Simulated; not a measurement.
**Al2O3: single point**

The task, for Al2O3: one run (single point).

Computed with an electronic-structure code (DFT PBE, scalar-relativistic, plane waves, PAW, unless a step's input says otherwise).

### 1 Starting point

It takes space group R-3c (No. 167, trigonal). Conventional cell: a = 4.760 Å, b = 4.760 Å, c = 12.996 Å, α = 90.00°, β = 90.00°, γ = 120.00°. Al (site symmetry 3) is surrounded by 6 O at 1.85 to 1.97 Å. Around O (site symmetry 2) lie 4 Al at 1.85 to 1.97 Å.

As a file:

```cif
data_structure
_symmetry_space_group_name_H-M 'R-3c:H'
_symmetry_Int_Tables_number 167
_cell_length_a 4.7605
_cell_length_b 4.7605
_cell_length_c 12.9956
_cell_angle_alpha 90.000
_cell_angle_beta 90.000
_cell_angle_gamma 120.000
_cell_volume 255.05
loop_
_atom_site_label
_atom_site_type_symbol
_atom_site_symmetry_multiplicity
_atom_site_Wyckoff_symbol
_atom_site_fract_x
_atom_site_fract_y
_atom_site_fract_z
_atom_site_occupancy
Al1 Al 12 c 0.33333 0.66667 0.01883 1
O1 O 18 e 0.30668 0.00000 0.25000 1
```

The structure comes from the Crystallography Open Database.

### 2 Single point: Al2O3, no spin

input.yaml

```yaml
crystal:
  lattice:
    - [2.38025, 1.3742379782, 4.3318666667]
    - [-2.38025, 1.3742379782, 4.3318666667]
    - [0.0, -2.7484759565, 4.3318666667]
  atoms:
    - { symbol: Al, position: [0.35216, 0.35216, 0.35216] }
    - { symbol: Al, position: [0.14784, 0.14784, 0.14784] }
    - { symbol: Al, position: [0.64784, 0.64784, 0.64784] }
    - { symbol: Al, position: [0.85216, 0.85216, 0.85216] }
    - { symbol: O, position: [0.55668, 0.94332, 0.25] }
    - { symbol: O, position: [0.25, 0.55668, 0.94332] }
    - { symbol: O, position: [0.94332, 0.25, 0.55668] }
    - { symbol: O, position: [0.44332, 0.05668, 0.75] }
    - { symbol: O, position: [0.75, 0.44332, 0.05668] }
    - { symbol: O, position: [0.05668, 0.75, 0.44332] }
scf:
  occupations: { method: fixed }
output:
  forces: true
  stress: true
  eigenvalues: true
  optics:
    e_range: [0, 30]
    de: 0.1
    sigma: 0.15
    bands: { spectra_wanted_up_to: 30 }
    nscf_kmesh: { grid: [10, 10, 10] }
  write_density: true
  write_potential: true
  elf: true
  volumetric_format: npy
kpoints:
  mp_grid: { grid: [5, 5, 5] }
  band_path:
    path:
      - [[0.0, 0.0, 0.0], [0.5, 0.5, 0.5], [0.76623952, 0.23376048, 0.5]]
      - [[0.5, -0.23376048, 0.23376048], [0.5, 0.0, 0.0], [0.0, 0.0, 0.0], [0.36688024, -0.36688024, 0.0]]
      - [[0.63311976, 0.0, 0.36688024], [0.5, 0.0, 0.5], [0.0, 0.0, 0.0]]
    npoints: 12
```

Command:

```bash
$ dft run input.yaml --threads 4 --pin off --max-ram 12288MiB --backend cpu --events-out ev --progress --plain --runs-dir out
```

Log:

```text
Warning: RAYON_NUM_THREADS=4 ignored (pool sized by the plan → 4); use --threads N
Engine: dft, x86_64-unknown-linux-gnu
Pseudopotentials: kind: paw
Pseudopotential: Al, paw, valence charge 3, recommended cutoff 420 eV (normal), Al.paw
Pseudopotential: O, paw, valence charge 6, recommended cutoff 420 eV (normal), O.paw
Functional definition: PBE
  parameter kappa = 0.804
  parameter beta = 0.06672455060314922
  exchange = pbe_x(kappa = kappa, mu = beta*pi^2/3)
  correlation = pbe_c(beta = beta)
Crystal: 10 atoms, lattice volume = 85.018 Å³
Basis set: ecut = 420 eV, 1653 PW (Γ), exchange–correlation on 72×72×72 points (8 copies of the dense FFT grid, shifted against one another)
Bands: 34, of which v1, the nominal top of the filled ones, is band 24 counted from 1 (23 counted from 0)
Symmetry: 12 space group operations
Space group: R-3c (ITA 167), of the structure as read, at distance tolerance 4.4e-5 Å
k-points: 19 of 125
Non-local potential: Al, projectors of the file, l = 0: 2, l = 1: 2, l = 2: 1
Non-local potential: O, projectors of the file, l = 0: 2, l = 1: 2, l = 2: 1
PAW form: soft (Blöchl's): semilocal exchange-correlation on the pseudo side does not see the compensation charge
PAW one-centre angular grid: Al, 110 points (default); XC on 64 Gauss nodes
PAW one-centre angular grid: O, 110 points (default); XC on 64 Gauss nodes
Initial density: superposition of atomic densities (neutral atoms: chi_scale 0, normalization atom), corrected by the library's trained network
Initial wavefunctions: pseudopotential atomic-orbital guess
Functional: x = pbe(κ = 0.804, μ = 0.2195149727645171), c = pbe(β = 0.06672455060314922)
SCF iter   1: F=—  HF=-5569.548745 eV  |F-HF|=—  |Δ(HF+E_count)|=         —  Δρ=1.69e-3  dr2=1.17e-3  ethr=1.77e-3  ⟨swp⟩=5.2  Hψ=2584  notcnv=0  defer=134
preconditioner: auto → Resta (q_TF=auto, 2.480 Å⁻¹)  ε∞=3.5  [insulator: Δε(μ)=6.209 eV  Ē_g=17.621 eV  n_scr=20 (ndim 8)  ℏωp=27.9 eV  f_vac=0.000  ε∞_Penn≈3.5]
SCF iter   2: F=—  HF=-5569.550224 eV  |F-HF|=—  |Δ(HF+E_count)|=   1.48e-3  Δρ=8.66e-4  dr2=2.48e-4  ethr=2.43e-6  ⟨swp⟩=2.3  Hψ=1293  notcnv=0  defer=152
SCF iter   3: F=—  HF=-5569.550824 eV  |F-HF|=—  |Δ(HF+E_count)|=   6.00e-4  Δρ=2.43e-4  dr2=2.72e-5  ethr=5.18e-7  ⟨swp⟩=2.0  Hψ=950  notcnv=0  defer=152
SCF iter   4: F=—  HF=-5569.550898 eV  |F-HF|=—  |Δ(HF+E_count)|=   7.43e-5  Δρ=4.71e-5  dr2=9.95e-7  ethr=5.67e-8  ⟨swp⟩=2.0  Hψ=947  notcnv=0  defer=138
SCF iter   5: F=—  HF=-5569.550901 eV  |F-HF|=—  |Δ(HF+E_count)|=   2.24e-6  Δρ=9.21e-6  dr2=3.22e-8  ethr=2.07e-9  ⟨swp⟩=2.0  Hψ=1027  notcnv=0  defer=106
SCF iter   6: F=—  HF=-5569.550901 eV  |F-HF|=—  |Δ(HF+E_count)|=   1.55e-9  Δρ=2.00e-6  dr2=1.98e-9  ethr=6.72e-11  ⟨swp⟩=2.0  Hψ=916  notcnv=0  defer=106
SCF iter   7: F=—  HF=-5569.550901 eV  |F-HF|=—  |Δ(HF+E_count)|=   1.43e-9  Δρ=2.96e-7  dr2=5.02e-11  ethr=4.11e-12  ⟨swp⟩=2.9  Hψ=1143  notcnv=0  defer=106
SCF iter   8: F=-5569.550901 eV  HF=-5569.550901 eV  |F-HF|=1.82e-12  |Δ(HF+E_count)|=  2.18e-11  Δρ=3.09e-8  dr2=5.90e-13  ethr=1.00e-12  ⟨swp⟩=14.8  Hψ=4370  notcnv=0
SCF 1 converged in 8 iterations: F = -5569.550901 eV  dr2 = 5.90e-13
NSCF: frozen V_eff on 87 k-points
NSCF: frozen V_eff on 116 k-points
Optics k sum: 0 of 116 k-points
Optics k sum: 6 of 116 k-points
Optics k sum: 12 of 116 k-points
Optics k sum: 18 of 116 k-points
Optics k sum: 24 of 116 k-points
Optics k sum: 29 of 116 k-points
Optics k sum: 35 of 116 k-points
Optics k sum: 41 of 116 k-points
Optics k sum: 47 of 116 k-points
Optics k sum: 53 of 116 k-points
Optics k sum: 58 of 116 k-points
Optics k sum: 64 of 116 k-points
Optics k sum: 70 of 116 k-points
Optics k sum: 76 of 116 k-points
Optics k sum: 82 of 116 k-points
Optics k sum: 87 of 116 k-points
Optics k sum: 93 of 116 k-points
Optics k sum: 99 of 116 k-points
Optics k sum: 105 of 116 k-points
Optics k sum: 111 of 116 k-points
Optics k sum: 116 of 116 k-points
NSCF: frozen V_eff on 1 k-points
NSCF: frozen V_eff on 1 k-points
NSCF: frozen V_eff on 1 k-points
output.optics: what the bands over the 90 summed would add to eps1, eps2 and the energy-loss function is held between a lower and an upper bound (7 Lanczos steps). eps1, eps2 and their loss function (loss_summed_bands) are given on every row as the summed bands alone make them. Along an axis, on a row where the two bounds hold the loss function to about 1 % of the greater of itself and 0.5 % of |1/eps|, its cell (loss_completed) is given, with the completed eps1 and eps2 that it is formed of (a cell that is left empty reads nan in the table and null in the record). The two bounds hold it so along every axis on all 301 rows up to 30.000 eV. The run works to bound the rows up to 30.000 eV and no higher ones: a peak of the loss function over that energy may be left empty with no warning. To have the run work for it, set output.optics.bands.spectra_wanted_up_to to a higher energy. perfect_screening_sum, loss_f_sum_n_eff and, beside carriers, perfect_screening_limit are those of loss_summed_bands: over the bounded function the two sums would run over rows that are not all bounded, and lack what the bands left out lay past the top of the energy grid. Bounded is said of the bands left out alone, which are those that the basis at basis.ecutwfc holds: it says nothing of that cutoff, of the k-point mesh, of what the sum inside its cells errs by (eps2_relative_error), of the factors of all_electron_strengths, nor of how far the SCF is converged. The bands left out are taken at the k-points, and what their mean over the points' cells stands off that by is in neither bound: the run's estimate of it, which the test of a row counts in, is 0.03 % of |eps| at the most among the values given; where the mean stood off by over 0.5 % the points' spread read 0.1 to 3 times that
SCF converged after 8 iterations
Free energy (F): -5569.550901 eV
Harris-Foulkes:  -5569.550901 eV  (|F-HF|=1.82e-12)
Internal energy: -5569.550901 eV  (E = F + TS)
E sigma→0 (E₀):  -5569.550901 eV
Fermi energy:    7.750945 eV
--- Per-component energies (eV) ---
  E_band       = 66.966313
  E_kinetic    = 1184.756163
  E_local      = -1979.097380  (includes V_loc(G=0)·N_el)
  E_nonlocal   = 324.568814
  E_hartree    = 734.069539
  E_xc         = -613.960951
  E_vxc        = -697.573579  (∫ρ·V_xc dr)
  E_paw        = -2822.171692  (= ΣΔE_a)
  E_vpaw       = -233.841952  (= ΣTr[D̂ρ^β])
  E_aug_tail   = 0.015174  (compensation charges beyond the density's cutoff)
  E_ewald      = -2397.730569
  E_smearing   = -0.000000  (= −TS)
  E_closure    = -0.000000  (closes the sum)
  Σ components = -5569.550901   (vs F -5569.550901, Δ=0.00e0)
--- Forces (eV/Å), atoms counted from 1 ---
  atom   1  Al    -0.00000000     0.00000000    -0.02906204
  atom   2  Al    -0.00000000    -0.00000000     0.02906204
  atom   3  Al     0.00000000    -0.00000000     0.02906204
  atom   4  Al     0.00000000     0.00000000    -0.02906204
  atom   5  O     -0.02510489     0.00000000    -0.00000000
  atom   6  O      0.01255245    -0.02174148    -0.00000000
  atom   7  O      0.01255245     0.02174148     0.00000000
  atom   8  O      0.02510489     0.00000000    -0.00000000
  atom   9  O     -0.01255245     0.02174148     0.00000000
  atom  10  O     -0.01255245    -0.02174148    -0.00000000
  max |Σ_I F_I| component: 1.39e-17 eV/Å
--- Stress (GPa, compression-positive) ---
        7.540575       0.000000       0.000000
        0.000000       7.540575       0.000000
        0.000000       0.000000       6.951502
  P = ⅓ Tr σ = 7.3442 GPa (73.442 kbar)
--- Band table (eV; the first three rows and the last of 19) ---
  k-point 0: bands = ["-11.4716", "-9.1461", "-8.8696", "-8.8696", "-8.5603", "-8.5603", "0.8525", "1.8530", "2.2121", "2.2121", "3.3378", "3.4265", "3.4265", "4.4322", "4.7927", "6.3208", "6.3208", "6.4517", "6.4517", "7.2534", "7.2534", "7.7066", "7.7066", "7.7509", "13.9678", "16.9105", "18.5127", "19.2898", "19.2898", "19.4641", "20.1390", "20.1390", "20.1849", "21.3056"]
  k-point 1: bands = ["-11.2666", "-9.2775", "-8.9589", "-8.9068", "-8.6533", "-8.5764", "1.0579", "1.5957", "1.9593", "2.7195", "2.9796", "3.4184", "4.5177", "5.1252", "5.1563", "5.7346", "6.0984", "6.3580", "6.4975", "6.6684", "7.0290", "7.3578", "7.6420", "7.6780", "14.8339", "17.6101", "17.9728", "18.8093", "18.8980", "19.1824", "20.4030", "20.4819", "20.5831", "20.6819"]
  k-point 2: bands = ["-10.6993", "-9.9296", "-8.9217", "-8.8477", "-8.8240", "-8.6779", "1.2266", "1.4868", "2.1655", "2.6997", "3.7432", "4.1237", "4.4028", "5.0444", "5.3545", "5.7537", "5.8815", "6.2651", "6.2698", "6.4047", "6.8024", "7.0858", "7.4817", "7.5156", "16.4637", "17.4222", "17.6252", "17.9244", "19.0795", "19.4607", "19.9005", "19.9594", "20.6439", "20.9291"]
  k-point 18: bands = ["-10.4410", "-10.2307", "-9.1447", "-8.9686", "-8.6297", "-8.5627", "1.8856", "2.1776", "2.8319", "2.8951", "3.5515", "3.9418", "4.1902", "4.3199", "4.9559", "5.2221", "5.4463", "6.0245", "6.2236", "6.4538", "6.9781", "6.9996", "7.2177", "7.2768", "16.8172", "17.1432", "18.4137", "18.9489", "19.3960", "19.4745", "19.8924", "20.3748", "20.7401", "20.9435"]
```

It took 29 s on 4 threads of Intel Xeon 6975P-C (Granite Rapids), shared host; peak memory 2.9 GiB.

bands.tsv at the labelled points (eV, zero at the valence-band top; the bands nearest the gap):

```tsv
point	band 21	band 22	band 23	band 24	band 25
Γ	-0.50	-0.04	-0.04	0.00	6.22
T	-0.38	-0.38	-0.38	-0.38	8.68
H2	-0.85	-0.85	-0.51	-0.51	9.71
H0	-0.85	-0.85	-0.51	-0.51	9.71
L	-0.91	-0.91	-0.27	-0.27	9.47
Γ	-0.50	-0.04	-0.04	0.00	6.22
S0	-0.89	-0.84	-0.56	-0.29	9.51
S2	-0.89	-0.84	-0.56	-0.29	9.51
F	-1.03	-0.92	-0.74	-0.26	9.64
Γ	-0.50	-0.04	-0.04	0.00	6.22
```

Highest filled and lowest empty level along the path:

```
distance (1/Å)  highest filled (eV)  lowest empty (eV)
          0.00                 0.00               6.22
          0.24                -0.07               6.71
          0.48                -0.19               7.74
          0.73                -0.38               8.68
          0.96                -0.46               9.03
          1.19                -0.62               9.74
          1.43                -0.51               9.71
          1.58                -0.37               9.44
          1.79                -0.30               9.39
          1.99                -0.28               9.47
          2.24                -0.22               8.51
          2.51                -0.08               7.14
          2.78                -0.01               6.26
          3.09                -0.02               6.75
          3.41                -0.12               8.29
          3.73                -0.28               9.46
          3.87                -0.28               9.54
          3.99                -0.27               9.61
          4.11                -0.26               9.64
          4.31                -0.30               9.25
          4.62                -0.17               7.73
          4.92                -0.03               6.43
```

The maps below are laid out on the conventional cell.

Density in the ac plane at y = 0.000 (fractional), which holds Al and O.

Ten even steps from ' ' (0.03 e/Å³) to '@' (5.67 e/Å³):
```
    ::**..      
    ==@@..      
      ..        
          ::::  
          %%@@..
          ::::  
      ..        
    ==@@..      
    ::**..      
                
        ..**::  
        ..@@==  
          ..    
    ::::        
  ..@@%%        
    ::::        
          ..    
        ..@@==  
        ..**::  
                
```
Columns run along a and rows up along c, over one cell in 8 and 20 even steps from the bottom left corner. Atoms in the plane (fractional): Al at (1.00, 0.35), Al at (0.00, 0.15), Al at (0.00, 0.65), Al at (1.00, 0.85), O at (0.31, 0.25), O at (0.33, 0.92), O at (0.36, 0.58), O at (0.69, 0.75), O at (0.67, 0.08), O at (0.64, 0.42).

ELF in the same plane.

Ten even steps from '0' (0.01) to '9' (0.82):
```
05987000
07969001
00673120
01003997
11007778
01003997
00673120
07969001
05987000
00241420
00007895
01009697
00213760
07993001
18777001
07993001
00213760
01009697
00007895
00241420
```
Columns run along a and rows up along c, over one cell in 8 and 20 even steps from the bottom left corner. Atoms in the plane (fractional): Al at (1.00, 0.35), Al at (0.00, 0.15), Al at (0.00, 0.65), Al at (1.00, 0.85), O at (0.31, 0.25), O at (0.33, 0.92), O at (0.36, 0.58), O at (0.69, 0.75), O at (0.67, 0.08), O at (0.64, 0.42).

Both are smooth PAW fields of the valence electrons: close to the nuclei they are not physical.

The highest ELF values outside the cores: 0.86 on the O–Al line, 0.7 Å from O; 0.85 in the shell around O, 0.6 Å from O.

### 3 Summary of results

```
step  volume (Å³/atom)  pressure (GPa)  energy (eV)  gap on the mesh (eV)  time
   2              8.50             7.3    -5569.551                  6.22  29 s
```

In words: In step 2 the valence top lies at Γ and the conduction bottom at Γ on the path.
